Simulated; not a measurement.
# Sc6Te2Ru: structure and electronic properties, part 4 of 4

The task, for Sc6Te2Ru: relax cell and atoms, compute bands, density of states and charges and compare with the cell as listed.

DFT r2SCAN, scalar-relativistic, plane waves, PAW. The steps go on from the part before.

### 5 Back to the database's cell

input.yaml

```yaml
crystal:
  lattice:
    - [7.7434705648, 0.0, 0.0]
    - [-3.8717352824, 6.7060422226, 0.0]
    - [0.0, 0.0, 3.8513433]
  atoms:
    - { symbol: Sc, position: [0.23753772, 0.0, 0.5] }
    - { symbol: Sc, position: [0.0, 0.23753772, 0.5] }
    - { symbol: Sc, position: [0.76246228, 0.76246228, 0.5] }
    - { symbol: Sc, position: [0.61307336, 0.0, 0.0] }
    - { symbol: Sc, position: [0.0, 0.61307336, 0.0] }
    - { symbol: Sc, position: [0.38692664, 0.38692664, 0.0] }
    - { symbol: Te, position: [0.33333333, 0.66666667, 0.5] }
    - { symbol: Te, position: [0.66666667, 0.33333333, 0.5] }
    - { symbol: Ru, position: [0.0, 0.0, 0.0] }
basis:
  ecutwfc: 500
kpoints:
  mp_grid: { grid: [6, 6, 10] }
hamiltonian:
  xc: r2scan
scf:
  occupations: { method: gaussian, width: 0.1 }
output:
  forces: true
  stress: true
  eigenvalues: true
  populations: true
  write_density: true
  write_potential: true
  elf: true
  volumetric_format: npy
```

On the command line:

```console
dft run input.yaml --threads 2 --pin off --max-ram 5120MiB --backend cpu --events-out ev --progress --plain --runs-dir out
```

The log of the run, cut to the lines that bear on the results:

```text
[...]
SCF converged after 9 iterations
Free energy (F): -32731.165802 eV
[...]
E sigma→0 (E₀):  -32731.144520 eV
Entropy (-TS):   -0.042566 eV (-4.730 meV/atom)
Fermi energy:    12.376584 eV
[...]
--- Forces (eV/Å), atoms counted from 1 ---
  atom   1  Sc    -0.00949649     0.00000000     0.00000000
  atom   2  Sc     0.00474824    -0.00822420     0.00000000
  atom   3  Sc     0.00474824     0.00822420     0.00000000
[...]
        0.000000       0.000000      -0.533489
  P = ⅓ Tr σ = -0.4497 GPa (-4.497 kbar)
--- Band table (eV; the first three rows and the last of 42) ---
[...]
--- Löwdin populations: 9 sites ---
  site symbol       q [e]
     0     Sc     10.6632
     1     Sc     10.6632
     2     Sc     10.6632
     3     Sc     10.6447
     4     Sc     10.6447
     5     Sc     10.6447
     6     Te     16.2908
     7     Te     16.2908
     8     Ru     16.4635
  spilling = 0.009045 (of n_electrons = 114.000000)
```

Wall time 2.3 min (2 threads of Intel Xeon at 2.50GHz (Skylake/Cascade Lake), shared host); peak memory 1.2 GiB.

By site:

```tsv
atom	Löwdin electrons
Sc1	10.66
Sc2	10.66
Sc3	10.66
Sc4	10.64
Sc5	10.64
Sc6	10.64
Te7	16.29
Te8	16.29
Ru9	16.46
```

The Löwdin counts miss 1.03 of the 114 electrons, which the atomic orbitals do not span, so they are no charges.

Density in a lattice plane of the grid's cell (edges 7.74 and 7.74 Å, at 0.500 of the third edge), which holds Sc and Te.

Ten even steps from ' ' (0.08 e/Å³) to '@' (16.02 e/Å³):
```
        ::----..                                
        ....                                    
                                    ......      
                                  ..--==::      
                ::::..          ..--====..      
              ==%%##::          ..----..        
            ::##@@++..                          
            ::==--..                            
                                                
                                                
                                                
                              ..--==::          
                            ..++@@##::          
::--::                      ::##%%==          ..
====..                      ..::::          ..--
==::                                        ::==
..                                          ....
            ....                                
          ::----..                              
        ::====--                                
```
Columns run along the first of these edges and rows up along the second, over one cell in 24 and 20 even steps from the bottom left corner. Atoms in the plane (fractional): Sc at (0.24, 0.00), Sc at (0.00, 0.24), Sc at (0.76, 0.76), Te at (0.33, 0.67), Te at (0.67, 0.33).

ELF in the same plane.

Values, 12 rows by 12 columns:
```
0.34 0.12 0.74 0.68 0.07 0.41 0.43 0.41 0.47 0.14 0.12 0.11
0.33 0.12 0.12 0.19 0.63 0.58 0.63 0.41 0.12 0.71 0.73 0.12
0.63 0.47 0.43 0.58 0.26 0.27 0.59 0.18 0.71 0.09 0.71 0.14
0.60 0.41 0.62 0.25 0.28 0.26 0.63 0.07 0.70 0.71 0.12 0.47
0.31 0.43 0.58 0.27 0.26 0.58 0.41 0.07 0.07 0.18 0.41 0.41
0.20 0.41 0.64 0.59 0.62 0.43 0.21 0.41 0.63 0.59 0.63 0.43
0.07 0.07 0.17 0.42 0.41 0.31 0.43 0.58 0.26 0.27 0.58 0.41
0.69 0.72 0.12 0.47 0.60 0.41 0.62 0.26 0.28 0.26 0.63 0.07
0.06 0.72 0.14 0.62 0.47 0.42 0.59 0.27 0.25 0.58 0.19 0.68
0.71 0.15 0.29 0.14 0.12 0.17 0.64 0.58 0.62 0.43 0.12 0.74
0.13 0.31 0.15 0.72 0.72 0.07 0.41 0.43 0.41 0.47 0.12 0.12
0.50 0.13 0.71 0.06 0.69 0.07 0.20 0.31 0.60 0.63 0.33 0.34
```
Columns run along the first of these edges and rows up along the second, over one cell in 12 and 12 even steps from the bottom left corner. Atoms in the plane (fractional): Sc at (0.24, 0.00), Sc at (0.00, 0.24), Sc at (0.76, 0.76), Te at (0.33, 0.67), Te at (0.67, 0.33).

Both are smooth fields of the valence electrons: close to the nuclei they are not physical.

Maxima of ELF outside the ion cores: 0.69 beside Te, off the lines to its neighbours, 1.3 Å from Te; 0.69 between the atoms, 2.0 Å from Sc; 0.64 on the Te–Sc line, 1.4 Å from Te.

### 6 Atoms relaxed in the listed cell

Changes to input.yaml since step 5:

```diff
@@ -27,6 +27,5 @@
   eigenvalues: true
-  populations: true
-  write_density: true
-  write_potential: true
-  elf: true
-  volumetric_format: npy
+relax:
+  adjacent_minimum: "off"
+  f_tol: 0.01
+  max_steps: 40
```

On the command line:

```console
dft run input.yaml --threads 2 --pin off --max-ram 5120MiB --backend cpu --events-out ev --progress --plain --runs-dir out
```

The log of the run, cut to the lines that bear on the results:

```text
Warning: output.stress: scf.convergence.dr2_threshold = 1e-7 eV (the SCF's general default) is looser than the 9e-10 eV advised for a printed stress (1e-10 eV for each atom of the cell: 9). What an SCF threshold leaves in a stress goes as its square root, and in the free energy as the [...]
Warning: RAYON_NUM_THREADS=2 ignored (pool sized by the plan → 2); use --threads N
[...]
[... 3 set-up lines as earlier in the session ...]
[...]
  F+E_penalty+E_count = -32731.16580241 eV   max|allowed force component| = 9.538e-3 eV/Å
  atoms:
    - { symbol: Sc, position: [0.23753772000000004, 0.0, 0.5] }
    - { symbol: Sc, position: [0.0, 0.23753772000000004, 0.5] }
    - { symbol: Sc, position: [0.76246228, 0.76246228, 0.5] }
    - { symbol: Sc, position: [0.6130733600000001, 0.0, 0.0] }
    - { symbol: Sc, position: [-5.551115123125783e-17, 0.61307336, 0.0] }
    - { symbol: Sc, position: [0.38692664, 0.38692664, 0.0] }
    - { symbol: Te, position: [0.3333333333333333, 0.6666666666666666, 0.5] }
    - { symbol: Te, position: [0.6666666666666666, 0.3333333333333333, 0.5] }
    - { symbol: Ru, position: [0.0, 0.0, 0.0] }
```

Run time: 4.2 min. Hardware: 2 threads of Intel Xeon at 2.50GHz (Skylake/Cascade Lake), shared host; peak memory 1.2 GiB.

The steps of the relaxation:

| step | E - E(step 1) (eV/cell) | largest force component (eV/Å) |
| --- | --- | --- |
| 1 | 0.0000 | 0.0095 |
| 2 | 0.0000 | 0.0095 |

Step 1 is the start.

### 7 Summary of results

The summary covers parts 1 to 4. Changes of volume or cell count from the first structure of part 1.

| quantity | value |
| --- | --- |
| relaxed cell | a = 7.734 Å, b = 7.734 Å, c = 3.839 Å, α = 90.00°, β = 90.00°, γ = 120.00° |
| space group (0.01 Å) | P-62m (No. 189) |
| volume | 22.09 Å³/atom |
| gap | none (metal) |
| states at the Fermi level | 5.20 per eV per cell |
| Bader charges | Sc +1.25 to +1.26, Te -1.89, Ru -3.73 e |
| listed cell | 0.2 meV/atom above the relaxed cell, -0.4 GPa, gap none (metal) |
| listed cell, atoms relaxed | 0.2 meV/atom above the relaxed cell, -0.4 GPa, gap none (metal) |

**Reading.** The cell shrank by 0.6 % in volume on relaxing. It comes out metallic. Of the projected weight within 0.25 eV of the Fermi level, the largest part is Sc 3d (84 %). Bader charges go up to 3.7 e. Held at the listed cell, the crystal is under -0.4 GPa and lies 0.2 meV/atom higher. These runs have no spin-orbit coupling; with Te it would split and shift bands.
